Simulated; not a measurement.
# AgPt3: from the listed structure to its properties, part 3 of 4

This session takes AgPt3 and sets out to find the equilibrium cell, compute bands, density of states and charges and compare with the cell as listed.

DFT r2SCAN, scalar-relativistic, plane waves, PAW. Earlier steps stand in the parts before.

## 4. Relaxing cell and atoms

input.yaml reads:

```yaml
crystal:
  lattice:
    - [3.9702861361, 0.0, 0.0]
    - [0.0, 3.9702861361, 0.0]
    - [0.0, 0.0, 3.9702861361]
  atoms:
    - { symbol: Ag, position: [0.0, 0.0, 0.0] }
    - { symbol: Pt, position: [0.0, 0.5, 0.5] }
    - { symbol: Pt, position: [0.5, 0.0, 0.5] }
    - { symbol: Pt, position: [0.5, 0.5, 0.0] }
basis:
  ecutwfc: 500
kpoints:
  mp_grid: { grid: [10, 10, 10] }
hamiltonian:
  xc: r2scan
scf:
  occupations: { method: gaussian, width: 0.1 }
output:
  forces: true
  stress: true
  eigenvalues: true
  write_density: true
  write_potential: true
  elf: true
  volumetric_format: npy
relax:
  adjacent_minimum: "off"
  f_tol: 0.005
  max_steps: 80
  cell: { stress_tol: 0.05 }
```

The run is started by

```bash
> dft run input.yaml --threads 1 --pin off --max-ram 2560MiB --backend cpu --events-out ev --progress --plain --runs-dir out
```

The log of the run:

```text
Warning: RAYON_NUM_THREADS=1 ignored (pool sized by the plan → 1); use --threads N
Engine: dft, aarch64-unknown-linux-gnu
Pseudopotentials: kind: paw
Pseudopotential: Ag, paw, valence charge 19, recommended cutoff 500 eV (meta_gga), Ag.paw
Pseudopotential: Pt, paw, valence charge 18, recommended cutoff 500 eV (meta_gga), Pt.paw
Functional definition: r2SCAN
  parameter k0 = 0.174
  parameter k1 = 0.065
  parameter a1 = 4.9479
  exchange = r2scan_x(k0 = k0, k1 = k1, a1 = a1)
  correlation = r2scan_c
Crystal: 4 atoms, lattice volume = 62.584 Å³
Basis set: ecut = 500 eV, 1575 PW (Γ), exchange–correlation on 120×120×120 points (64 copies of the dense FFT grid, shifted against one another)
Bands: 44, of which v1, the nominal top of the filled ones, is band 37 counted from 1 (36 counted from 0)
Symmetry: 48 space group operations
Space group: Pm-3m (ITA 221), of the structure as read, at distance tolerance 4.0e-5 Å
k-points: 56 of 1000
Non-local potential: Ag, projectors of the file, l = 0: 3, l = 1: 2, l = 2: 2, l = 3: 1
Non-local potential: Pt, projectors of the file, l = 0: 3, l = 1: 2, l = 2: 2, l = 3: 1
PAW form: soft (Blöchl's): semilocal exchange-correlation on the pseudo side does not see the compensation charge
PAW frozen core: Ag, regenerated for the run's functional (the file was generated under x = pbe(κ = 0.804, μ = 0.2195149727645171), c = pbe(β = 0.06672455060314922))
PAW frozen core: Pt, regenerated for the run's functional (the file was generated under x = pbe(κ = 0.804, μ = 0.2195149727645171), c = pbe(β = 0.06672455060314922))
PAW one-centre angular grid: Ag, 590 points (default); XC on 160 Gauss nodes
PAW one-centre angular grid: Pt, 590 points (default); XC on 160 Gauss nodes
Initial density: superposition of atomic densities (neutral atoms: chi_scale 0, normalization atom), corrected by the library's trained network
Initial wavefunctions: pseudopotential atomic-orbital guess
Functional: x = r2scan, c = r2scan; τ floored in thin density (d = 2e-4 eV/Å³)
SCF iter   1: F=—  HF=-45214.284527 eV  |F-HF|=—  |Δ(HF+E_count)|=         —  Δρ=1.58e-2  dr2=1.48e-1  dr2_τ=4.02e-2  ethr=1.77e-3  ⟨swp⟩=5.9  Hψ=8401  notcnv=0  defer=11
preconditioner: auto → Kerker (q_TF=auto, 2.799 Å⁻¹)  [metal: Δε(μ)=0.022 eV  Ē_g=9.728 eV  σ=0.100 eV  W_gap=0.12  n_scr=26 (ndim 8)  ℏωp=30.1 eV  f_vac=0.000  D(μ)=4.06/eV (n_scr^D=32)]
SCF iter   2: F=—  HF=-45214.282587 eV  |F-HF|=—  |Δ(HF+E_count)|=   1.94e-3  Δρ=6.92e-3  dr2=2.37e-2  dr2_τ=4.19e-3  ethr=2.02e-4  ⟨swp⟩=2.0  Hψ=3715  notcnv=0  defer=81
SCF iter   3: F=—  HF=-45214.284108 eV  |F-HF|=—  |Δ(HF+E_count)|=   1.52e-3  Δρ=2.24e-3  dr2=2.19e-3  dr2_τ=1.27e-4  ethr=3.25e-5  ⟨swp⟩=2.0  Hψ=3241  notcnv=0  defer=81
SCF iter   4: F=—  HF=-45214.284890 eV  |F-HF|=—  |Δ(HF+E_count)|=   7.82e-4  Δρ=5.28e-4  dr2=1.21e-4  dr2_τ=1.50e-5  ethr=3.00e-6  ⟨swp⟩=2.0  Hψ=3379  notcnv=0  defer=81
SCF iter   5: F=—  HF=-45214.284976 eV  |F-HF|=—  |Δ(HF+E_count)|=   8.64e-5  Δρ=2.06e-4  dr2=3.17e-5  dr2_τ=1.62e-6  ethr=1.66e-7  ⟨swp⟩=2.0  Hψ=4121  notcnv=0  defer=81
SCF iter   6: F=—  HF=-45214.284998 eV  |F-HF|=—  |Δ(HF+E_count)|=   2.17e-5  Δρ=8.87e-5  dr2=3.24e-6  dr2_τ=3.32e-7  ethr=4.34e-8  ⟨swp⟩=2.0  Hψ=3491  notcnv=0  defer=81
SCF iter   7: F=—  HF=-45214.284998 eV  |F-HF|=—  |Δ(HF+E_count)|=   1.56e-7  Δρ=2.07e-5  dr2=2.84e-7  dr2_τ=1.84e-8  ethr=4.44e-9  ⟨swp⟩=2.0  Hψ=4196  notcnv=0  defer=81
SCF iter   8: F=-45214.284998 eV  HF=-45214.284998 eV  |F-HF|=5.97e-9  |Δ(HF+E_count)|=   8.55e-8  Δρ=6.39e-6  dr2=2.61e-8  dr2_τ=8.68e-10  ethr=1.37e-10  ⟨swp⟩=11.7  Hψ=15230  notcnv=0
SCF 1 converged in 8 iterations: F = -45214.284998 eV  dr2 = 2.61e-8
relax step   1: F+E_penalty+E_count = -45214.28499820 eV  Δ(F+E_penalty+E_count) = +0.000e0 eV  max|allowed force component| = 6.258e-29 eV/Å  Δτ_max = 0.0000 Å  P = -0.263 GPa  Ω = 62.584 Å³  (8 SCF iters, dr2 threshold 1.00e-7 eV, accepted)
Crystal: 4 atoms, lattice volume = 62.376 Å³
Initial density: handed on by an earlier stage of this run
Initial wavefunctions: those handed on with the density
iter 1 solved again at ethr=2.21e-7 eV; its pass at ethr=3.10e-3 eV (dr2=1.62e-4 eV) is discarded
SCF iter   1: F=—  HF=-45214.283468 eV  |F-HF|=—  |Δ(HF+E_count)|=         —  Δρ=5.00e-4  dr2=1.62e-4  dr2_τ=1.44e-3  ethr=2.21e-7  ⟨swp⟩=2.0  Hψ=9853  notcnv=0
preconditioner: auto → Kerker (q_TF=auto, 2.801 Å⁻¹)  [metal: Δε(μ)=0.034 eV  Ē_g=9.752 eV  σ=0.100 eV  W_gap=0.19  n_scr=26 (ndim 8)  ℏωp=30.1 eV  f_vac=0.000  D(μ)=3.81/eV (n_scr^D=32)]
SCF iter   2: F=—  HF=-45214.284965 eV  |F-HF|=—  |Δ(HF+E_count)|=   1.50e-3  Δρ=1.64e-4  dr2=9.43e-6  dr2_τ=1.04e-5  ethr=2.21e-7  ⟨swp⟩=2.0  Hψ=4202  notcnv=0
SCF iter   3: F=—  HF=-45214.284967 eV  |F-HF|=—  |Δ(HF+E_count)|=   1.98e-6  Δρ=8.90e-5  dr2=2.04e-6  dr2_τ=4.61e-7  ethr=1.29e-8  ⟨swp⟩=2.6  Hψ=3638  notcnv=0
SCF iter   4: F=—  HF=-45214.284968 eV  |F-HF|=—  |Δ(HF+E_count)|=   1.21e-6  Δρ=2.78e-5  dr2=5.65e-7  dr2_τ=4.27e-8  ethr=2.79e-9  ⟨swp⟩=2.0  Hψ=4325  notcnv=0
SCF iter   5: F=-45214.284968 eV  HF=-45214.284968 eV  |F-HF|=1.03e-7  |Δ(HF+E_count)|=   5.48e-8  Δρ=1.59e-5  dr2=1.65e-7  dr2_τ=5.28e-9  ethr=2.37e-10  ⟨swp⟩=7.2  Hψ=13795  notcnv=0
SCF 2 converged in 5 iterations: F = -45214.284968 eV  dr2 = 1.65e-7
relax step   2: F+E_penalty+E_count = -45214.28496761 eV  Δ(F+E_penalty+E_count) = +3.059e-5 eV  max|allowed force component| = 1.459e-29 eV/Å  Δτ_max = 0.0000 Å  P = +0.477 GPa  Ω = 62.376 Å³  energy of the carried Pulay correction = +1.073e-4 eV  (5 SCF iters, dr2 threshold 1.73e-7 eV, rejected (line search))
Crystal: 4 atoms, lattice volume = 62.510 Å³
iter 1 solved again at ethr=8.08e-8 eV; its pass at ethr=3.10e-3 eV (dr2=5.90e-5 eV) is discarded
SCF iter   1: F=—  HF=-45214.284464 eV  |F-HF|=—  |Δ(HF+E_count)|=         —  Δρ=3.07e-4  dr2=6.10e-5  dr2_τ=6.03e-4  ethr=8.08e-8  ⟨swp⟩=2.0  Hψ=9814  notcnv=0
preconditioner: auto → Kerker (q_TF=auto, 2.800 Å⁻¹)  [metal: Δε(μ)=0.020 eV  Ē_g=9.729 eV  σ=0.100 eV  W_gap=0.11  n_scr=26 (ndim 8)  ℏωp=30.1 eV  f_vac=0.000  D(μ)=3.82/eV (n_scr^D=32)]
SCF iter   2: F=—  HF=-45214.285094 eV  |F-HF|=—  |Δ(HF+E_count)|=   6.29e-4  Δρ=1.10e-4  dr2=4.61e-6  dr2_τ=4.24e-6  ethr=8.08e-8  ⟨swp⟩=2.0  Hψ=4230  notcnv=0
SCF iter   3: F=—  HF=-45214.285097 eV  |F-HF|=—  |Δ(HF+E_count)|=   3.58e-6  Δρ=5.93e-5  dr2=9.97e-7  dr2_τ=2.13e-7  ethr=6.31e-9  ⟨swp⟩=2.5  Hψ=3459  notcnv=0
SCF iter   4: F=—  HF=-45214.285097 eV  |F-HF|=—  |Δ(HF+E_count)|=   3.85e-7  Δρ=1.83e-5  dr2=2.44e-7  dr2_τ=1.96e-8  ethr=1.37e-9  ⟨swp⟩=2.0  Hψ=4330  notcnv=0
SCF iter   5: F=—  HF=-45214.285097 eV  |F-HF|=—  |Δ(HF+E_count)|=   2.49e-8  Δρ=1.08e-5  dr2=7.70e-8  dr2_τ=2.48e-9  ethr=3.34e-10  ⟨swp⟩=1.0  Hψ=2464  notcnv=0
SCF iter   6: F=—  HF=-45214.285097 eV  |F-HF|=—  |Δ(HF+E_count)|=   1.14e-8  Δρ=6.06e-6  dr2=2.66e-8  dr2_τ=1.20e-9  ethr=1.05e-10  ⟨swp⟩=1.0  Hψ=2464  notcnv=0
SCF iter   7: F=—  HF=-45214.285097 eV  |F-HF|=—  |Δ(HF+E_count)|=   5.15e-9  Δρ=2.12e-6  dr2=3.13e-9  dr2_τ=1.42e-10  ethr=3.64e-11  ⟨swp⟩=2.6  Hψ=3575  notcnv=0
SCF iter   8: F=-45214.285097 eV  HF=-45214.285097 eV  |F-HF|=2.18e-11  |Δ(HF+E_count)|=  6.69e-10  Δρ=2.49e-7  dr2=3.70e-11  dr2_τ=2.30e-12  ethr=1.00e-12  ⟨swp⟩=4.7  Hψ=12295  notcnv=0
SCF 3 converged in 8 iterations: F = -45214.285097 eV  dr2 = 3.70e-11
relax step   3: F+E_penalty+E_count = -45214.28509745 eV  Δ(F+E_penalty+E_count) = -9.925e-5 eV  max|allowed force component| = 2.288e-29 eV/Å  Δτ_max = 0.0000 Å  P = -0.001 GPa  Ω = 62.510 Å³  energy of the carried Pulay correction = +3.818e-5 eV  (8 SCF iters, accepted)
Initial wavefunctions: pseudopotential atomic-orbital guess (no wavefunctions were taken with the density)
iter 1 solved again at ethr=2.00e-8 eV; its pass at ethr=3.10e-3 eV (dr2=1.46e-5 eV) is discarded
SCF iter   1: F=—  HF=-45214.285071 eV  |F-HF|=—  |Δ(HF+E_count)|=         —  Δρ=2.98e-6  dr2=7.40e-10  dr2_τ=7.75e-9  ethr=2.00e-8  ⟨swp⟩=4.7  Hψ=16313  notcnv=0
eigensolver tolerance schedule: the retry pair's looser diagonalisation over-reported the residual by 19706.70 of it (diagonalisation noise at 0.15 of the residual, at the tolerance the schedule requests for it); recorded, not acted on — ethr = c·dr2/N_el stays at c = 1.0e-1
preconditioner: auto → Kerker (q_TF=auto, 2.800 Å⁻¹)  [metal: Δε(μ)=0.014 eV  Ē_g=9.729 eV  σ=0.100 eV  W_gap=0.08  n_scr=26 (ndim 8)  ℏωp=30.1 eV  f_vac=0.000  D(μ)=3.82/eV (n_scr^D=32)]
SCF iter   2: F=—  HF=-45214.285065 eV  |F-HF|=—  |Δ(HF+E_count)|=   5.86e-6  Δρ=1.55e-6  dr2=2.00e-10  dr2_τ=1.79e-10  ethr=1.01e-12  ⟨swp⟩=2.5  Hψ=4876  notcnv=0
SCF iter   3: F=-45214.285065 eV  HF=-45214.285065 eV  |F-HF|=5.82e-11  |Δ(HF+E_count)|=  2.33e-10  Δρ=1.88e-7  dr2=6.66e-12  dr2_τ=7.93e-12  ethr=1.00e-12  ⟨swp⟩=5.4  Hψ=11220  notcnv=0
SCF 4 converged in 3 iterations: F = -45214.285065 eV  dr2 = 6.66e-12
relax step   4: F+E_penalty+E_count = -45214.28506538 eV  Δ(F+E_penalty+E_count) = +3.207e-5 eV  max|allowed force component| = 1.091e-29 eV/Å  Δτ_max = 0.0000 Å  P = -0.001 GPa  Ω = 62.510 Å³  stress off target by 1.38e-3 GPa  SCF on the basis re-selected at this cell (its energy is not comparable with the rows above)  (3 SCF iters)
basis re-selected at this cell: Δ(F+E_penalty+E_count) = +3.207e-5 eV, ΔP = -0.000 GPa vs the last step (what re-selecting the basis moved, of the pressure what is left beyond the Pulay correction that the steps carried, after the strain that the cell walked since its last selection, with what the two solves' SCF thresholds leave and, on support functions, any second-order correction that the steps lacked; it is no measure of the basis error at this ecutwfc). This SCF's stress stands 1.38e-3 GPa from its target on what of the cell is left free (relax.cell.stress_tol is 5.00e-2 GPa) and its largest allowed force component is 1.09e-29 eV/Å (relax.f_tol is 5.00e-3 eV/Å): within both
SCF converged after 3 iterations
Free energy (F): -45214.285065 eV
Harris-Foulkes:  -45214.285065 eV  (|F-HF|=5.82e-11)
Internal energy: -45214.265946 eV  (E = F + TS)
E sigma→0 (E₀):  -45214.275506 eV
Entropy (-TS):   -0.019120 eV (-4.780 meV/atom)
Fermi energy:    21.115058 eV
--- Per-component energies (eV) ---
  E_band       = -703.931192
  E_kinetic    = 2442.697337
  E_local      = -6614.953560  (includes V_loc(G=0)·N_el)
  E_nonlocal   = 688.550117
  E_hartree    = 2646.167094
  E_xc         = -929.146015
  E_vxc        = -1275.729288  (∫ρ·V_xc dr)
  E_paw        = -32362.189243  (= ΣΔE_a)
  E_vpaw       = -1320.344671  (= ΣTr[D̂ρ^β])
  E_aug_tail   = 0.000558  (compensation charges beyond the density's cutoff)
  E_vtau       = 83.514203  (kinetic-family band-sum trace: ∫τ·v_τ [+ j·A + Jᵃ·Aᵃ] dr)
  E_ewald      = -11084.188438
  E_core_change = -1.203794  (= ΣΔE_core)
  E_smearing   = -0.019120  (= −TS)
  E_closure    = 0.000000  (closes the sum)
  Σ components = -45214.285065   (vs F -45214.285065, Δ=0.00e0)
--- Forces (eV/Å), atoms counted from 1 ---
  atom   1  Ag     0.00000000     0.00000000    -0.00000000
  atom   2  Pt     0.00000000     0.00000000     0.00000000
  atom   3  Pt    -0.00000000    -0.00000000     0.00000000
  atom   4  Pt    -0.00000000     0.00000000     0.00000000
  max |Σ_I F_I| component: 2.37e-29 eV/Å
--- Stress (GPa, compression-positive) ---
       -0.001377      -0.000000       0.000000
       -0.000000      -0.001377      -0.000000
        0.000000      -0.000000      -0.001377
  P = ⅓ Tr σ = -0.0014 GPa (-0.014 kbar)
--- Band table (eV; the first three rows and the last of 56) ---
  k-point 0: bands = ["-79.0307", "-78.9987", "-78.9987", "-73.1165", "-35.7430", "-35.7430", "-35.7430", "-32.8189", "-32.8189", "-32.8189", "-32.5882", "-32.5882", "-32.5882", "-32.5096", "-32.5096", "-32.5096", "11.6459", "14.3377", "14.3377", "14.5407", "14.7148", "14.7148", "14.7148", "17.1314", "17.1314", "17.1314", "18.6493", "18.6493", "20.3771", "20.3771", "20.3771", "20.5220", "20.5220", "21.3209", "21.8212", "21.8212", "21.8212", "23.3598", "23.3598", "23.3598", "29.7158", "29.7158", "31.3399", "33.0392"]
  k-point 1: bands = ["-79.0300", "-78.9994", "-78.9987", "-73.1165", "-35.7429", "-35.7429", "-35.7429", "-32.8152", "-32.8152", "-32.8124", "-32.5893", "-32.5893", "-32.5885", "-32.5174", "-32.5126", "-32.5126", "11.7769", "14.3973", "14.4223", "14.6236", "14.7632", "14.7891", "14.7891", "17.0646", "17.1846", "17.1846", "18.5678", "18.6719", "20.0867", "20.0867", "20.3687", "20.3943", "20.4901", "21.2118", "21.3597", "21.3597", "21.8215", "22.6732", "24.0591", "24.0591", "29.6024", "30.0502", "31.6146", "33.0185"]
  k-point 2: bands = ["-79.0280", "-79.0013", "-78.9987", "-73.1165", "-35.7424", "-35.7424", "-35.7424", "-32.8048", "-32.8048", "-32.7932", "-32.5928", "-32.5928", "-32.5892", "-32.5397", "-32.5204", "-32.5204", "12.1606", "14.5505", "14.6597", "14.8661", "14.9052", "15.0099", "15.0099", "16.8744", "17.3323", "17.3323", "18.3349", "18.7381", "19.3628", "19.3628", "20.0315", "20.3478", "20.3830", "20.7251", "20.7251", "20.9209", "21.2573", "21.8223", "25.3096", "25.3096", "29.3200", "29.8597", "32.5873", "32.5873"]
  k-point 55: bands = ["-79.0092", "-79.0092", "-79.0092", "-73.1164", "-35.7457", "-35.7457", "-35.7457", "-32.9583", "-32.7346", "-32.7346", "-32.7346", "-32.5754", "-32.5754", "-32.4837", "-32.4837", "-32.4837", "14.0716", "14.0716", "14.0716", "14.7130", "16.5424", "16.5424", "17.0001", "17.0001", "17.0001", "17.5416", "17.5416", "17.5416", "20.1314", "20.1314", "20.1314", "20.4209", "20.4209", "21.1200", "21.1920", "21.1920", "21.1920", "21.3703", "21.3703", "21.3703", "26.5633", "26.5633", "26.5633", "28.4363"]
--- Relaxed structure (3 steps of the walk, 2 accepted, 1 SCFs on fresh bases) ---
  F+E_penalty+E_count = -45214.28506538 eV   max|allowed force component| = 1.091e-29 eV/Å   (the final SCF, on the basis selected at the relaxed cell)
  cell:  # Å, volume = 62.5101 Å³
    - [3.9687169684595625, -8.024708101613482e-36, 0.0]
    - [-8.024708101613482e-36, 3.9687169684595625, 0.0]
    - [-2.407412430484045e-35, 0.0, 3.9687169684595625]
  atoms:
    - { symbol: Ag, position: [-7.829850820098509e-47, -2.527611416612871e-48, 2.9871771287243027e-48] }
    - { symbol: Pt, position: [4.423425595202584e-48, 0.5, 0.5] }
    - { symbol: Pt, position: [0.5, 2.2969071727354806e-49, 0.5] }
    - { symbol: Pt, position: [0.5, 0.5, -8.042399961950047e-48] }
```

Wall time 82 s (1 thread of Arm Neoverse V1, shared host); peak memory 0.55 GiB.

Step by step:

| step | energy from step 1 (eV/cell) | largest force component (eV/Å) | pressure (GPa) | volume (Å³) |
| --- | --- | --- | --- | --- |
| 1 | 0.0000 | 0.0000 | -0.26 | 62.58 |
| 2 | 0.0000 | 0.0000 | 0.48 | 62.38 |
| 3 | -0.0001 | 0.0000 | 0.00 | 62.51 |
| 4 | -0.0001 | 0.0000 | 0.00 | 62.51 |

Step 1 is the start. Step 4 repeats the geometry before it on a plane-wave basis chosen anew for that cell, so its energy need not be comparable with the rows above. Step 2 was tried and not accepted.

|  | before | after | change |
| --- | --- | --- | --- |
| a (Å) | 3.970 | 3.969 | 0.0 % |
| b (Å) | 3.970 | 3.969 | 0.0 % |
| c (Å) | 3.970 | 3.969 | 0.0 % |
| volume (Å³/atom) | 15.65 | 15.63 | -0.1 % |
| shortest distance (Å) | 2.807 | 2.806 | 0.0 % |
| space group (0.01 Å) | Pm-3m | Pm-3m | same |

Forces and stress were held to the start's 48 operations: a distortion of lower symmetry was not tested.

Density in a lattice plane of the grid's cell (edges 3.97 and 3.97 Å, at 0.000 of the third edge), which holds Ag and Pt.

Values in e/Å³, 12 rows by 12 columns:
```
14.14  9.46  3.04  0.51  0.21  0.15  0.14  0.15  0.21  0.51  3.04  9.46
 4.65  3.04  1.03  0.34  0.24  0.26  0.27  0.26  0.24  0.34  1.03  3.04
 0.64  0.51  0.34  0.29  0.43  0.67  0.84  0.67  0.43  0.29  0.34  0.51
 0.21  0.21  0.24  0.43  1.27  3.14  4.36  3.14  1.27  0.43  0.24  0.21
 0.13  0.15  0.26  0.67  3.14  7.48  9.63  7.48  3.14  0.67  0.26  0.15
 0.12  0.14  0.27  0.84  4.36  9.63 11.88  9.63  4.36  0.84  0.27  0.14
 0.13  0.15  0.26  0.67  3.14  7.48  9.63  7.48  3.14  0.67  0.26  0.15
 0.21  0.21  0.24  0.43  1.27  3.14  4.36  3.14  1.27  0.43  0.24  0.21
 0.64  0.51  0.34  0.29  0.43  0.67  0.84  0.67  0.43  0.29  0.34  0.51
 4.65  3.04  1.03  0.34  0.24  0.26  0.27  0.26  0.24  0.34  1.03  3.04
14.14  9.46  3.04  0.51  0.21  0.15  0.14  0.15  0.21  0.51  3.04  9.46
21.02 14.14  4.65  0.64  0.21  0.13  0.12  0.13  0.21  0.64  4.65 14.14
```
Columns run along the first of these edges and rows up along the second, over one cell in 12 and 12 even steps from the bottom left corner. Atoms in the plane (fractional): Ag at (1.00, 0.00), Pt at (0.50, 0.50).

ELF in the same plane.

Values, 12 rows by 12 columns:
```
0.73 0.63 0.46 0.21 0.14 0.14 0.14 0.14 0.14 0.21 0.46 0.63
0.52 0.46 0.30 0.16 0.18 0.22 0.23 0.22 0.18 0.16 0.30 0.46
0.26 0.21 0.16 0.19 0.28 0.33 0.36 0.33 0.28 0.19 0.16 0.21
0.13 0.14 0.18 0.28 0.43 0.56 0.60 0.56 0.43 0.28 0.18 0.14
0.12 0.14 0.22 0.33 0.56 0.67 0.67 0.67 0.56 0.33 0.22 0.14
0.11 0.14 0.23 0.36 0.60 0.67 0.66 0.67 0.60 0.36 0.23 0.14
0.12 0.14 0.22 0.33 0.56 0.67 0.67 0.67 0.56 0.33 0.22 0.14
0.13 0.14 0.18 0.28 0.43 0.56 0.60 0.56 0.43 0.28 0.18 0.14
0.26 0.21 0.16 0.19 0.28 0.33 0.36 0.33 0.28 0.19 0.16 0.21
0.52 0.46 0.30 0.16 0.18 0.22 0.23 0.22 0.18 0.16 0.30 0.46
0.73 0.63 0.46 0.21 0.14 0.14 0.14 0.14 0.14 0.21 0.46 0.63
0.87 0.73 0.52 0.26 0.13 0.12 0.11 0.12 0.13 0.26 0.52 0.73
```
Columns run along the first of these edges and rows up along the second, over one cell in 12 and 12 even steps from the bottom left corner. Atoms in the plane (fractional): Ag at (1.00, 0.00), Pt at (0.50, 0.50).

Both are smooth fields of the valence electrons: close to the nuclei they are not physical.

(Part 3 of 4 ends here.)
